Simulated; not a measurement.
**AlF₂H₆NSi₂: single points with varied inputs**

How do the results and run time of AlF₂H₆NSi₂ respond when the settings are drawn wide?

Method: the settings change from run to run; program: unnamed code, Gaussian basis.

## (1) The relaxed structure

An earlier PBE0-D4 in a triple-zeta def2 set relaxation fixed the geometry.

SMILES `[F][Al]([F])[N]([SiH3])[SiH3]`, 12 atoms, charge 0, spin multiplicity 1.

Atoms are counted from 1 here; the program's logs count them from 0.

Bond lengths: F1–Al2 1.637 Å, Al2–F3 1.637 Å, Al2–N4 1.765 Å, N4–Si5 1.743 Å, N4–Si6 1.743 Å, Si5–H7 1.484 Å, Si5–H8 1.488 Å, Si5–H9 1.487 Å, Si6–H10 1.484 Å, Si6–H11 1.487 Å, Si6–H12 1.488 Å. Angles: F1–Al2–F3 118.4°, F1–Al2–N4 120.9°, F3–Al2–N4 120.7°, Al2–N4–Si5 121.6°, Al2–N4–Si6 121.7°, Si5–N4–Si6 116.7°, N4–Si5–H7 109.4°, N4–Si5–H8 108.9°, N4–Si5–H9 111.4°, H7–Si5–H8 109.7°, H7–Si5–H9 109.2°, H8–Si5–H9 108.2°, N4–Si6–H10 109.3°, N4–Si6–H11 111.4°, N4–Si6–H12 109.0°, H10–Si6–H11 109.3°, H10–Si6–H12 109.7°, H11–Si6–H12 108.2°.

## (2) RPBE/6-31++G**

Options: multiplicity 3, atoms shaken by 0.08 Å, D3(BJ) dispersion, the search for lower states set to light.

in.yaml

```yaml
crystal:
  periodic: [false, false, false]
  atoms:
    - {symbol: F, position_ang: [2.097503, -2.195789, 0.260706]}
    - {symbol: Al, position_ang: [0.904599, -1.512894, 0.894792]}
    - {symbol: F, position_ang: [0.352914, -1.924209, 2.384372]}
    - {symbol: N, position_ang: [0.149383, -0.075399, 0.187159]}
    - {symbol: Si, position_ang: [-1.391352, 0.684255, 0.649769]}
    - {symbol: Si, position_ang: [0.564323, 0.486099, -1.350525]}
    - {symbol: H, position_ang: [-2.162893, -0.477407, 1.525120]}
    - {symbol: H, position_ang: [-2.110779, 0.837225, -0.393349]}
    - {symbol: H, position_ang: [-1.321305, 1.806948, 1.384119]}
    - {symbol: H, position_ang: [2.010440, 0.283523, -1.556382]}
    - {symbol: H, position_ang: [0.011854, 0.046789, -2.568321]}
    - {symbol: H, position_ang: [0.583238, 2.104028, -1.320641]}
basis:
  gaussian: {orbitals: "6-31++G**"}
magnetization: {spin_polarized: true, initial_magnetization: 2}
hamiltonian: {xc: {name: RPBE}, dispersion: d3bj}
scf: {lower_state_search: light}
output: {forces: true}
```

Started as:

```sh
$ dft run in.yaml --threads 4 --pin off --events-out ev --progress --plain --max-ram 11315MiB
```

Output, shortened:

```text
Functional definition: RPBE
  name "RPBE"
  cite "Hammer, Hansen & Nørskov, Phys. Rev. B 59, 7413 (1999) doi:10.1103/PhysRevB.59.7413"
  cite "Perdew, Burke & Ernzerhof, Phys. Rev. Lett. 77, 3865 (1996) doi:10.1103/PhysRevLett.77.3865"
[...]
1571 factors; their error is unknown
[...]
mean field -29368.48141339 eV, -1079.2717852703 hartree, gradient 2.2e-5 eV, S^2 2.003480; 4 other end points of the search recorded, 0 dependent functions left out
[...]
reference -29368.48151252 eV, -1079.2717889135 hartree; 37, 35 occupied and 125, 127 virtual orbitals, 1571 factors
Total energy: -29370.39955979 eV, -1079.3422758504 hartree
Atom 0 at     2.097503    -2.195789     0.260706 Å, force     6.073940    -3.174670    -3.089211 eV/Å
Atom 1 at     0.904599    -1.512894     0.894792 Å, force    -4.336462     0.797153     2.751271 eV/Å
Atom 2 at     0.352914    -1.924209     2.384372 Å, force    -0.478216    -0.240822     1.645342 eV/Å
Atom 3 at     0.149383    -0.075399     0.187159 Å, force    -1.529814     1.350779     0.991555 eV/Å
Atom 4 at    -1.391352     0.684255     0.649769 Å, force     1.189744    -4.588590     3.972122 eV/Å
Atom 5 at     0.564323     0.486099    -1.350525 Å, force     2.303393     3.363548    -1.027228 eV/Å
Atom 6 at    -2.162893    -0.477407     1.525120 Å, force     1.007867     0.930635    -0.676025 eV/Å
Atom 7 at    -2.110779     0.837225    -0.393349 Å, force    -3.375986     0.990683    -5.243483 eV/Å
Atom 8 at    -1.321305     1.806948     1.384119 Å, force     0.414698     3.009649     2.190647 eV/Å
Atom 9 at     2.010440     0.283523    -1.556382 Å, force     0.484772    -0.533099     0.106983 eV/Å
Atom 10 at     0.011854     0.046789    -2.568321 Å, force    -1.194039    -0.595409    -1.563611 eV/Å
Atom 11 at     0.583238     2.104028    -1.320641 Å, force    -0.559897    -1.309856    -0.058361 eV/Å
Dipole moment:    -0.336591     0.727916    -0.392645 e Å
```

It took 9.5 s on 4 threads of Intel Xeon Platinum 8259CL at 2.50GHz, shared host; peak memory 0.38 GiB.

Largest force 7.518 eV/Å, dipole 4.29 D, ⟨S²⟩ 2.003.

## (3) LC-wPBE/pcseg-2

This run has charge +1, multiplicity 2, atoms shaken by 0.03 Å.

in.yaml

```yaml
crystal:
  periodic: [false, false, false]
  atoms:
    - {symbol: F, position_ang: [2.155718, -2.209329, 0.222313]}
    - {symbol: Al, position_ang: [0.923382, -1.434417, 0.898483]}
    - {symbol: F, position_ang: [0.348586, -1.999963, 2.360000]}
    - {symbol: N, position_ang: [0.051765, -0.122951, 0.053285]}
    - {symbol: Si, position_ang: [-1.421940, 0.517757, 0.668843]}
    - {symbol: Si, position_ang: [0.731028, 0.579770, -1.406767]}
    - {symbol: H, position_ang: [-2.095561, -0.463998, 1.563074]}
    - {symbol: H, position_ang: [-2.274260, 0.855151, -0.470364]}
    - {symbol: H, position_ang: [-1.125734, 1.773451, 1.425235]}
    - {symbol: H, position_ang: [2.160730, 0.320801, -1.458153]}
    - {symbol: H, position_ang: [0.075395, 0.113962, -2.567843]}
    - {symbol: H, position_ang: [0.529093, 2.046672, -1.316038]}
basis:
  gaussian: {orbitals: pcseg-2}
total_charge: 1
magnetization: {spin_polarized: true, initial_magnetization: 1}
hamiltonian: {xc: {name: LC-wPBE}}
```

Same command.

Output, shortened:

```text
Functional definition: LC-wPBE
  name "LC-wPBE"
  cite "Vydrov & Scuseria, J. Chem. Phys. 125, 234109 (2006) doi:10.1063/1.2409292"
  cite "Heyd & Scuseria, J. Chem. Phys. 120, 7274 (2004) doi:10.1063/1.1668634"
  cite "Ernzerhof & Perdew, J. Chem. Phys. 109, 3313 (1998) doi:10.1063/1.476928"
  cite "Perdew, Burke & Ernzerhof, Phys. Rev. Lett. 77, 3865 (1996) doi:10.1103/PhysRevLett.77.3865"
  parent pbe
[...]
1550 factors; their error is unknown
478 factors; integrals over basis functions are off by at most 2.9e-5 eV
[...]
mean field -29362.87117847 eV, -1079.0656129397 hartree, gradient 2.7e-5 eV, S^2 0.759035; 0 other end points of the search recorded, 0 dependent functions left out
reference -29362.87117848 eV, -1079.0656129401 hartree; 36, 35 occupied and 240, 241 virtual orbitals, 1550 factors
Total energy: -29362.87117848 eV, -1079.0656129401 hartree
```

Wall time 8 s (4 threads of Intel Xeon Platinum 8259CL at 2.50GHz, shared host); peak memory 0.78 GiB.

⟨S²⟩ 0.759.

## (4) PBEsol/6-31++G**

This run has unrestricted orbitals.

in.yaml

```yaml
crystal:
  periodic: [false, false, false]
  atoms:
    - {symbol: F, position_ang: [2.185116, -2.206785, 0.231752]}
    - {symbol: Al, position_ang: [0.887167, -1.467883, 0.902326]}
    - {symbol: F, position_ang: [0.353949, -1.998595, 2.356344]}
    - {symbol: N, position_ang: [0.081741, -0.129873, 0.079241]}
    - {symbol: Si, position_ang: [-1.415307, 0.539727, 0.670875]}
    - {symbol: Si, position_ang: [0.743354, 0.588428, -1.364873]}
    - {symbol: H, position_ang: [-2.098564, -0.462242, 1.526530]}
    - {symbol: H, position_ang: [-2.281243, 0.882281, -0.489818]}
    - {symbol: H, position_ang: [-1.182334, 1.779003, 1.458293]}
    - {symbol: H, position_ang: [2.193985, 0.284487, -1.444000]}
    - {symbol: H, position_ang: [0.067012, 0.074620, -2.585045]}
    - {symbol: H, position_ang: [0.541925, 2.061733, -1.307826]}
basis:
  gaussian: {orbitals: "6-31++G**"}
magnetization: {spin_polarized: true, initial_magnetization: 0}
hamiltonian: {xc: {name: PBEsol}}
output: {forces: true}
```

Same command.

Output, shortened:

```text
Functional definition: PBEsol
  name "PBEsol"
  cite "Perdew et al., Phys. Rev. Lett. 100, 136406 (2008) doi:10.1103/PhysRevLett.100.136406"
  cite "Perdew, Burke & Ernzerhof, Phys. Rev. Lett. 77, 3865 (1996) doi:10.1103/PhysRevLett.77.3865"
  parent pbesol
[...]
1571 factors; their error is unknown
[...]
mean field -29294.90088957 eV, -1076.5677508946 hartree, gradient 4.0e-5 eV, S^2 0.000000; 0 other end points of the search recorded, 0 dependent functions left out
[...]
reference -29294.90101010 eV, -1076.5677553241 hartree; 36, 36 occupied and 126, 126 virtual orbitals, 1571 factors
Total energy: -29294.90101010 eV, -1076.5677553241 hartree
Atom 0 at     2.185116    -2.206785     0.231752 Å, force     0.757758    -0.424231    -0.386300 eV/Å
Atom 1 at     0.887167    -1.467883     0.902326 Å, force    -0.213697     0.361881    -0.224002 eV/Å
Atom 2 at     0.353949    -1.998595     2.356344 Å, force    -0.316130    -0.314932     0.843005 eV/Å
Atom 3 at     0.081741    -0.129873     0.079241 Å, force     0.038122    -0.065888     0.039445 eV/Å
Atom 4 at    -1.415307     0.539727     0.670875 Å, force    -0.234401     0.100232     0.104850 eV/Å
Atom 5 at     0.743354     0.588428    -1.364873 Å, force     0.111873     0.104417    -0.230453 eV/Å
Atom 6 at    -2.098564    -0.462242     1.526530 Å, force    -0.125753    -0.181456     0.158950 eV/Å
Atom 7 at    -2.281243     0.882281    -0.489818 Å, force    -0.158550     0.058410    -0.216466 eV/Å
Atom 8 at    -1.182334     1.779003     1.458293 Å, force     0.043678     0.237989     0.141662 eV/Å
Atom 9 at     2.193985     0.284487    -1.444000 Å, force     0.264874    -0.056448    -0.017530 eV/Å
Atom 10 at     0.067012     0.074620    -2.585045 Å, force    -0.132468    -0.091460    -0.228746 eV/Å
Atom 11 at     0.541925     2.061733    -1.307826 Å, force    -0.035306     0.271488     0.015586 eV/Å
Dipole moment:    -0.148395     0.245288    -0.151786 e Å
```

Run time: 3.8 s. Hardware: 4 threads of Intel Xeon Platinum 8259CL at 2.50GHz, shared host; peak memory 0.3 GiB.

Largest force 0.954 eV/Å, dipole 1.56 D, ⟨S²⟩ 0.000.

## (5) r2SCAN0/6-31++G**

Options: unrestricted orbitals, D4 dispersion, the search for lower states set to light.

Edit in.yaml of step 4 so:

```diff
@@ -18,3 +18,4 @@
 magnetization: {spin_polarized: true, initial_magnetization: 0}
-hamiltonian: {xc: {name: PBEsol}}
+hamiltonian: {xc: {name: r2SCAN0}, dispersion: d4}
+scf: {lower_state_search: light}
 output: {forces: true}
```

Launched as before.

Output, shortened:

```text
Functional definition: r2SCAN0
  name "r2SCAN0"
  cite "Bursch, Neugebauer, Ehlert & Grimme, J. Chem. Phys. 156, 134105 (2022) doi:10.1063/5.0086040"
  cite "Furness, Kaplan, Ning, Perdew & Sun, J. Phys. Chem. Lett. 11, 8208 (2020) doi:10.1021/acs.jpclett.0c02405"
  cite "Furness, Kaplan, Ning, Perdew & Sun, J. Phys. Chem. Lett. 11, 9248 (2020) doi:10.1021/acs.jpclett.0c03077"
  parent r2scan
[...]
1374 factors; integrals over basis functions are off by at most 1.6e-3 eV
[...]
mean field -29372.47314131 eV, -1079.4184785659 hartree, gradient 3.1e-5 eV, S^2 0.000000; 0 other end points of the search recorded, 0 dependent functions left out
[...]
reference -29372.47319176 eV, -1079.4184804196 hartree; 36, 36 occupied and 126, 126 virtual orbitals, 1374 factors
Total energy: -29372.56789355 eV, -1079.4219606464 hartree
[...]
Atom 2 at     0.353949    -1.998595     2.356344 Å, force    -0.099496    -0.106173     0.270744 eV/Å
Atom 3 at     0.081741    -0.129873     0.079241 Å, force     0.023561    -0.041390     0.024938 eV/Å
Atom 4 at    -1.415307     0.539727     0.670875 Å, force    -0.255459     0.097484     0.098182 eV/Å
Atom 5 at     0.743354     0.588428    -1.364873 Å, force     0.123913     0.121834    -0.234182 eV/Å
Atom 6 at    -2.098564    -0.462242     1.526530 Å, force     0.047355     0.073512    -0.058444 eV/Å
Atom 7 at    -2.281243     0.882281    -0.489818 Å, force     0.057852    -0.023648     0.080914 eV/Å
Atom 8 at    -1.182334     1.779003     1.458293 Å, force    -0.013717    -0.079285    -0.053637 eV/Å
Atom 9 at     2.193985     0.284487    -1.444000 Å, force    -0.103726     0.021501     0.001817 eV/Å
Atom 10 at     0.067012     0.074620    -2.585045 Å, force     0.042160     0.034389     0.080969 eV/Å
Atom 11 at     0.541925     2.061733    -1.307826 Å, force     0.015254    -0.101239    -0.004788 eV/Å
Dipole moment:    -0.148808     0.246036    -0.152363 e Å
```

Wall time 8.5 s (4 threads of Intel Xeon Platinum 8259CL at 2.50GHz, shared host); peak memory 0.75 GiB.

Largest force 0.307 eV/Å, dipole 1.56 D, ⟨S²⟩ 0.000.

## (6) BHLYP/pcseg-2

Set apart from the defaults: relativity set to scalar.

Edit in.yaml of step 5 so:

```diff
@@ -16,6 +16,3 @@
 basis:
-  gaussian: {orbitals: "6-31++G**"}
-magnetization: {spin_polarized: true, initial_magnetization: 0}
-hamiltonian: {xc: {name: r2SCAN0}, dispersion: d4}
-scf: {lower_state_search: light}
-output: {forces: true}
+  gaussian: {orbitals: pcseg-2}
+hamiltonian: {xc: {name: BHLYP}, pseudopotentials: {relativity: scalar}}
```

Launched as before.

Output:

```text
Functional definition: BHLYP
  name "BHLYP"
  cite "Becke, J. Chem. Phys. 98, 1372 (1993) doi:10.1063/1.464304"
  cite "Becke, Phys. Rev. A 38, 3098 (1988) doi:10.1103/PhysRevA.38.3098"
  cite "Lee, Yang & Parr, Phys. Rev. B 37, 785 (1988) doi:10.1103/PhysRevB.37.785"
  parameter a = 0.5
  exchange = (1 - a)*b88_x + a*exact_x
  correlation = lyp_c
1721 factors; their error is unknown
mean field evaluation 1: about -29418.8125 eV, gradient 7.2e1 eV
mean field evaluation 2: about -29413.6797 eV, gradient 8.7e1 eV
mean field evaluation 4: about -29427.3940 eV, gradient 4.4e0 eV
mean field evaluation 8: about -29427.4266 eV, gradient 4.4e-2 eV
mean field evaluation 16: about -29427.6967 eV, gradient 8.5e-5 eV
mean field -29427.69667834 eV, -1081.4479061197 hartree, gradient 8.5e-5 eV, S^2 0.000000; 0 other end points of the search recorded, 0 dependent functions left out
reference -29427.69693091 eV, -1081.4479154015 hartree; 36, 36 occupied and 240, 240 virtual orbitals, 1721 factors
Total energy: -29427.69693091 eV, -1081.4479154015 hartree
Relativity: scalar
```

It took 4.2 s on 4 threads of Intel Xeon Platinum 8259CL at 2.50GHz, shared host; peak memory 0.69 GiB.

(Continued in part 2 of 2.)
